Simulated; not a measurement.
# NaH: energies, forces and stress near the listed structure

How do energy, forces, pressure and gap of NaH change under moves of single atoms, random distortions, further strains and shifts, swapped elements, distortions that keep the symmetry? Each case is one self-consistent run.

Computed with an electronic-structure code (DFT PBE, scalar-relativistic, plane waves, PAW, unless a step's input says otherwise).

**1. The starting structure**

It takes space group Pm-3m (No. 221, cubic). Conventional cell: a = 2.955 Å, b = 2.955 Å, c = 2.955 Å, α = 90.00°, β = 90.00°, γ = 90.00°. Na (site symmetry m-3m) has 8 H at 2.56 Å as nearest neighbours. H (site symmetry m-3m) has 8 Na at 2.56 Å as nearest neighbours.

Structure file:

```cif
data_structure
_symmetry_space_group_name_H-M 'P 1'
_symmetry_Int_Tables_number 1
_cell_length_a 2.9551
_cell_length_b 2.9551
_cell_length_c 2.9551
_cell_angle_alpha 90.000
_cell_angle_beta 90.000
_cell_angle_gamma 90.000
_cell_volume 25.81
loop_
_atom_site_label
_atom_site_type_symbol
_atom_site_fract_x
_atom_site_fract_y
_atom_site_fract_z
_atom_site_occupancy
Na1 Na 0.00000 0.00000 0.00000 1
H1 H 0.50000 0.50000 0.50000 1
```

The structure comes from the Materials Project (structure only).

**2. A change within the space group**

What differs from the listed cell: strain xx, yy, zz, yz, xz, xy = -3.6, -3.6, -3.6, +0.0, +0.0, +0.0 %.

The input, input.yaml:

```yaml
crystal:
  lattice:
    - [2.8493896633, 0.0, 0.0]
    - [0.0, 2.8493896633, 0.0]
    - [0.0, 0.0, 2.8493896633]
  atoms:
    - { symbol: Na, position: [0.0, 0.0, 0.0] }
    - { symbol: H, position: [0.5, 0.5, 0.5] }
basis:
  ecutwfc: 420
kpoints:
  mp_grid: { grid: [10, 10, 10] }
hamiltonian:
  xc: pbe
scf:
  occupations: { method: gaussian, width: 0.02 }
output:
  forces: true
  stress: true
  eigenvalues: true
```

The run is started by

```bash
dft run input.yaml --threads 1 --pin off --max-ram 1331MiB --backend cpu --events-out ev --progress --plain --runs-dir out
```

Output, shortened:

```text
Warning: RAYON_NUM_THREADS=1 ignored (pool sized by the plan → 1); use --threads N
[...]
Pseudopotentials: kind: paw
Pseudopotential: Na, paw, valence charge 9, recommended cutoff 420 eV (normal), Na.paw
Pseudopotential: H, paw, valence charge 1, recommended cutoff 420 eV (normal), H.paw
Functional definition: PBE
[...]
Crystal: 2 atoms, lattice volume = 23.134 Å³
Basis set: ecut = 420 eV, 461 PW (Γ), exchange–correlation on 40×40×40 points (8 copies of the dense FFT grid, shifted against one another)
Bands: 9, of which v1, the nominal top of the filled ones, is band 5 counted from 1 (4 counted from 0)
Symmetry: 48 space group operations
Space group: Pm-3m (ITA 221), of the structure as read, at distance tolerance 2.8e-5 Å
k-points: 56 of 1000
[...]
SCF iter   1: F=—  HF=-1502.337571 eV  |F-HF|=—  |Δ(HF+E_count)|=         —  Δρ=4.43e-3  dr2=4.01e-3  ethr=1.77e-3  ⟨swp⟩=5.9  Hψ=3431  notcnv=0
[...]
SCF iter   6: F=-1502.336447 eV  HF=-1502.336447 eV  |F-HF|=1.57e-11  |Δ(HF+E_count)|=   1.94e-9  Δρ=4.85e-7  dr2=4.11e-11  ethr=6.94e-11  ⟨swp⟩=1.4  Hψ=1299  notcnv=0
[...]
SCF converged after 6 iterations
Free energy (F): -1502.336447 eV
[...]
E sigma→0 (E₀):  -1502.336447 eV
Fermi energy:    4.792291 eV
[...]
--- Forces (eV/Å), atoms counted from 1 ---
  atom   1  Na     0.00000000     0.00000000    -0.00000000
  atom   2  H      0.00000000     0.00000000    -0.00000000
[...]
--- Stress (GPa, compression-positive) ---
        3.518422      -0.000000      -0.000000
        0.000000       3.518422       0.000000
        0.000000       0.000000       3.518422
  P = ⅓ Tr σ = 3.5184 GPa (35.184 kbar)
--- Band table (eV; the first three rows and the last of 56) ---
  k-point 0: bands = ["-48.5295", "-20.3344", "-20.3344", "-20.3344", "-2.1738", "13.8810", "15.6716", "15.6716", "17.5532"]
[...]
```

Run time: 1.2 s. Hardware: 1 thread of an x86-64 CPU, shared host; peak memory 0.28 GiB.

**3. One element swapped, cell strained: Na → Li, first probe**

The change: Li takes all sites of Na, and lengths are scaled by 0.884 as a first guess of the size; strain xx, yy, zz, yz, xz, xy = -1.6, -1.6, -1.6, +0.0, +0.0, +0.0 %.

The input, input.yaml:

```yaml
crystal:
  lattice:
    - [2.57119537, 0.0, 0.0]
    - [0.0, 2.57119537, 0.0]
    - [0.0, 0.0, 2.57119537]
  atoms:
    - { symbol: Li, position: [0.0, 0.0, 0.0] }
    - { symbol: H, position: [0.5, 0.5, 0.5] }
basis:
  ecutwfc: 420
kpoints:
  mp_grid: { grid: [8, 8, 8] }
hamiltonian:
  xc: pbe
scf:
  occupations: { method: gaussian, width: 0.1 }
output:
  forces: true
  stress: true
  eigenvalues: true
```

The run is started by

```bash
dft run input.yaml --threads 1 --pin off --max-ram 1331MiB --backend cpu --events-out ev --progress --plain --runs-dir out
```

Output, shortened:

```text
Warning: RAYON_NUM_THREADS=1 ignored (pool sized by the plan → 1); use --threads N
[...]
Pseudopotentials: kind: paw
Pseudopotential: Li, paw, valence charge 3, recommended cutoff 420 eV (normal), Li.paw
Pseudopotential: H, paw, valence charge 1, recommended cutoff 420 eV (normal), H.paw
Functional definition: PBE
[...]
Crystal: 2 atoms, lattice volume = 16.998 Å³
Basis set: ecut = 420 eV, 341 PW (Γ), exchange–correlation on 36×36×36 points (8 copies of the dense FFT grid, shifted against one another)
Bands: 6, of which v1, the nominal top of the filled ones, is band 2 counted from 1 (1 counted from 0)
Symmetry: 48 space group operations
Space group: Pm-3m (ITA 221), of the structure as read, at distance tolerance 2.6e-5 Å
k-points: 35 of 512
[...]
SCF iter   1: F=—  HF=-220.913384 eV  |F-HF|=—  |Δ(HF+E_count)|=         —  Δρ=3.83e-3  dr2=2.41e-3  ethr=1.77e-3  ⟨swp⟩=4.8  Hψ=1664  notcnv=0
[...]
SCF iter   6: F=-220.912608 eV  HF=-220.912608 eV  |F-HF|=1.99e-13  |Δ(HF+E_count)|=  6.85e-12  Δρ=5.69e-8  dr2=4.00e-13  ethr=2.56e-12  ⟨swp⟩=1.0  Hψ=561  notcnv=0
[...]
SCF converged after 6 iterations
Free energy (F): -220.912608 eV
[...]
E sigma→0 (E₀):  -220.912608 eV
Fermi energy:    3.928245 eV
[...]
--- Forces (eV/Å), atoms counted from 1 ---
  atom   1  Li    -0.00000000     0.00000000     0.00000000
  atom   2  H      0.00000000    -0.00000000    -0.00000000
[...]
--- Stress (GPa, compression-positive) ---
       -2.341200       0.000000      -0.000000
        0.000000      -2.341200       0.000000
       -0.000000       0.000000      -2.341200
  P = ⅓ Tr σ = -2.3412 GPa (-23.412 kbar)
--- Band table (eV; the first three rows and the last of 35) ---
  k-point 0: bands = ["-44.3896", "-4.7369", "15.0863", "15.0863", "15.0863", "15.2472"]
[...]
```

Run time: 0.99 s. Hardware: 1 thread of an x86-64 CPU, shared host; peak memory 0.27 GiB.

**4. Substitution of an element, cell strained: Na → Li**

input.yaml: that of step 3 with these lines changed.

```diff
@@ -11,3 +11,3 @@
 kpoints:
-  mp_grid: { grid: [8, 8, 8] }
+  mp_grid: { grid: [10, 10, 10] }
 hamiltonian:
@@ -15,3 +15,3 @@
 scf:
-  occupations: { method: gaussian, width: 0.1 }
+  occupations: { method: gaussian, width: 0.02 }
 output:
```

The run is started by

```bash
dft run input.yaml --threads 1 --pin off --max-ram 1331MiB --backend cpu --events-out ev --progress --plain --runs-dir out
```

Output, shortened:

```text
Warning: RAYON_NUM_THREADS=1 ignored (pool sized by the plan → 1); use --threads N
[...]
Pseudopotentials: kind: paw
Pseudopotential: Li, paw, valence charge 3, recommended cutoff 420 eV (normal), Li.paw
Pseudopotential: H, paw, valence charge 1, recommended cutoff 420 eV (normal), H.paw
Functional definition: PBE
[...]
Crystal: 2 atoms, lattice volume = 16.998 Å³
Basis set: ecut = 420 eV, 341 PW (Γ), exchange–correlation on 36×36×36 points (8 copies of the dense FFT grid, shifted against one another)
Bands: 6, of which v1, the nominal top of the filled ones, is band 2 counted from 1 (1 counted from 0)
Symmetry: 48 space group operations
Space group: Pm-3m (ITA 221), of the structure as read, at distance tolerance 2.6e-5 Å
k-points: 56 of 1000
[...]
SCF iter   1: F=—  HF=-220.914251 eV  |F-HF|=—  |Δ(HF+E_count)|=         —  Δρ=3.96e-3  dr2=2.58e-3  ethr=1.77e-3  ⟨swp⟩=5.5  Hψ=2765  notcnv=0
[...]
SCF iter   6: F=-220.913555 eV  HF=-220.913555 eV  |F-HF|=6.15e-11  |Δ(HF+E_count)|=   4.98e-9  Δρ=8.61e-7  dr2=1.20e-10  ethr=3.28e-10  ⟨swp⟩=1.8  Hψ=905  notcnv=0
[...]
SCF converged after 6 iterations
Free energy (F): -220.913555 eV
[...]
E sigma→0 (E₀):  -220.913555 eV
Fermi energy:    3.933664 eV
[...]
--- Forces (eV/Å), atoms counted from 1 ---
  atom   1  Li    -0.00000000     0.00000000     0.00000000
  atom   2  H      0.00000000     0.00000000    -0.00000000
[...]
--- Stress (GPa, compression-positive) ---
       -2.363359       0.000000       0.000000
        0.000000      -2.363359       0.000000
        0.000000       0.000000      -2.363359
  P = ⅓ Tr σ = -2.3634 GPa (-23.634 kbar)
--- Band table (eV; the first three rows and the last of 56) ---
  k-point 0: bands = ["-44.3878", "-4.7382", "15.0861", "15.0861", "15.0861", "15.2452"]
[...]
```

It took 1.3 s on 1 thread of an x86-64 CPU, shared host; peak memory 0.27 GiB.

**5. A single atom displaced**

Against the listed cell: atom 2 (H) moved by 0.09 Å.

The input, input.yaml:

```yaml
crystal:
  lattice:
    - [2.955124, 0.0, 0.0]
    - [0.0, 2.955124, 0.0]
    - [0.0, 0.0, 2.955124]
  atoms:
    - { symbol: Na, position: [0.0, 0.0, 0.0] }
    - { symbol: H, position: [0.5304555748, 0.5, 0.5] }
basis:
  ecutwfc: 420
kpoints:
  mp_grid: { grid: [10, 10, 10] }
hamiltonian:
  xc: pbe
scf:
  occupations: { method: gaussian, width: 0.02 }
output:
  forces: true
  stress: true
  eigenvalues: true
  populations: true
```

The run is started by

```bash
dft run input.yaml --threads 1 --pin off --max-ram 1331MiB --backend cpu --events-out ev --progress --plain --runs-dir out
```

Output, shortened:

```text
Warning: RAYON_NUM_THREADS=1 ignored (pool sized by the plan → 1); use --threads N
[...]
Pseudopotentials: kind: paw
Pseudopotential: Na, paw, valence charge 9, recommended cutoff 420 eV (normal), Na.paw
Pseudopotential: H, paw, valence charge 1, recommended cutoff 420 eV (normal), H.paw
Functional definition: PBE
[...]
Crystal: 2 atoms, lattice volume = 25.806 Å³
Basis set: ecut = 420 eV, 485 PW (Γ), exchange–correlation on 40×40×40 points (8 copies of the dense FFT grid, shifted against one another)
Bands: 9, of which v1, the nominal top of the filled ones, is band 5 counted from 1 (4 counted from 0)
Symmetry: 8 space group operations
Space group: P4mm (ITA 99), of the structure as read, at distance tolerance 3.0e-5 Å
k-points: 126 of 1000 (time reversal used)
[...]
SCF iter   1: F=—  HF=-1502.365146 eV  |F-HF|=—  |Δ(HF+E_count)|=         —  Δρ=4.41e-3  dr2=5.30e-3  ethr=1.77e-3  ⟨swp⟩=5.9  Hψ=7698  notcnv=0
[...]
SCF iter   6: F=-1502.363705 eV  HF=-1502.363705 eV  |F-HF|=5.23e-12  |Δ(HF+E_count)|=   1.53e-9  Δρ=4.87e-7  dr2=5.09e-11  ethr=6.06e-11  ⟨swp⟩=2.0  Hψ=3179  notcnv=0
[...]
SCF converged after 6 iterations
Free energy (F): -1502.363705 eV
[...]
E sigma→0 (E₀):  -1502.363705 eV
Fermi energy:    3.932032 eV
[...]
--- Forces (eV/Å), atoms counted from 1 ---
  atom   1  Na     0.03731026     0.00000000     0.00000000
  atom   2  H     -0.03731063    -0.00000000     0.00000000
[...]
--- Stress (GPa, compression-positive) ---
        0.314003      -0.000000       0.000000
       -0.000000       0.283550       0.000000
        0.000000       0.000000       0.283550
  P = ⅓ Tr σ = 0.2937 GPa (2.937 kbar)
--- Band table (eV; the first three rows and the last of 126) ---
  k-point 0: bands = ["-49.2974", "-21.1339", "-21.1323", "-21.1323", "-2.4881", "12.0498", "14.3661", "14.3856", "15.9158"]
[...]
--- Löwdin populations: 2 sites ---
  site symbol       q [e]
     0     Na      8.3768
     1      H      1.5881
  spilling = 0.003510 (of n_electrons = 10.000000)
```

Wall time 4.9 s (1 thread of an x86-64 CPU, shared host); peak memory 0.32 GiB.

By site:

| atom | Löwdin electrons |
| --- | --- |
| Na1 | 8.38 |
| H2 | 1.59 |

**6. A distortion that keeps the symmetry**

Against the listed cell: strain xx, yy, zz, yz, xz, xy = -2.6, -2.6, -2.6, +0.0, +0.0, +0.0 %.

The input, input.yaml:

```yaml
crystal:
  lattice:
    - [2.8782316735, 0.0, 0.0]
    - [0.0, 2.8782316735, 0.0]
    - [0.0, 0.0, 2.8782316735]
  atoms:
    - { symbol: Na, position: [0.0, 0.0, 0.0] }
    - { symbol: H, position: [0.5, 0.5, 0.5] }
basis:
  ecutwfc: 420
kpoints:
  mp_grid: { grid: [10, 10, 10] }
hamiltonian:
  xc: pbe
scf:
  occupations: { method: gaussian, width: 0.02 }
output:
  forces: true
  stress: true
  eigenvalues: true
```

The run is started by

```bash
dft run input.yaml --threads 1 --pin off --max-ram 1331MiB --backend cpu --events-out ev --progress --plain --runs-dir out
```

Output, shortened:

```text
Warning: RAYON_NUM_THREADS=1 ignored (pool sized by the plan → 1); use --threads N
[...]
Pseudopotentials: kind: paw
Pseudopotential: Na, paw, valence charge 9, recommended cutoff 420 eV (normal), Na.paw
Pseudopotential: H, paw, valence charge 1, recommended cutoff 420 eV (normal), H.paw
Functional definition: PBE
[...]
Crystal: 2 atoms, lattice volume = 23.844 Å³
Basis set: ecut = 420 eV, 461 PW (Γ), exchange–correlation on 40×40×40 points (8 copies of the dense FFT grid, shifted against one another)
Bands: 9, of which v1, the nominal top of the filled ones, is band 5 counted from 1 (4 counted from 0)
Symmetry: 48 space group operations
Space group: Pm-3m (ITA 221), of the structure as read, at distance tolerance 2.9e-5 Å
k-points: 56 of 1000
[...]
SCF iter   1: F=—  HF=-1502.350881 eV  |F-HF|=—  |Δ(HF+E_count)|=         —  Δρ=4.46e-3  dr2=4.40e-3  ethr=1.77e-3  ⟨swp⟩=5.9  Hψ=3413  notcnv=0
[...]
SCF iter   6: F=-1502.349662 eV  HF=-1502.349662 eV  |F-HF|=0.00e0  |Δ(HF+E_count)|=  9.32e-10  Δρ=2.12e-7  dr2=8.57e-12  ethr=4.10e-11  ⟨swp⟩=1.6  Hψ=1321  notcnv=0
[...]
SCF converged after 6 iterations
Free energy (F): -1502.349662 eV
[...]
E sigma→0 (E₀):  -1502.349662 eV
Fermi energy:    4.546266 eV
[...]
--- Forces (eV/Å), atoms counted from 1 ---
  atom   1  Na    -0.00000000     0.00000000     0.00000000
  atom   2  H      0.00000000    -0.00000000     0.00000000
[...]
--- Stress (GPa, compression-positive) ---
        2.478993       0.000000       0.000000
        0.000000       2.478993       0.000000
        0.000000       0.000000       2.478993
  P = ⅓ Tr σ = 2.4790 GPa (24.790 kbar)
--- Band table (eV; the first three rows and the last of 56) ---
  k-point 0: bands = ["-48.7474", "-20.5618", "-20.5618", "-20.5618", "-2.2670", "13.3653", "15.3060", "15.3060", "17.0853"]
[...]
```

Wall time 1.4 s (1 thread of an x86-64 CPU, shared host); peak memory 0.28 GiB.

(Continued in part 2 of 2.)
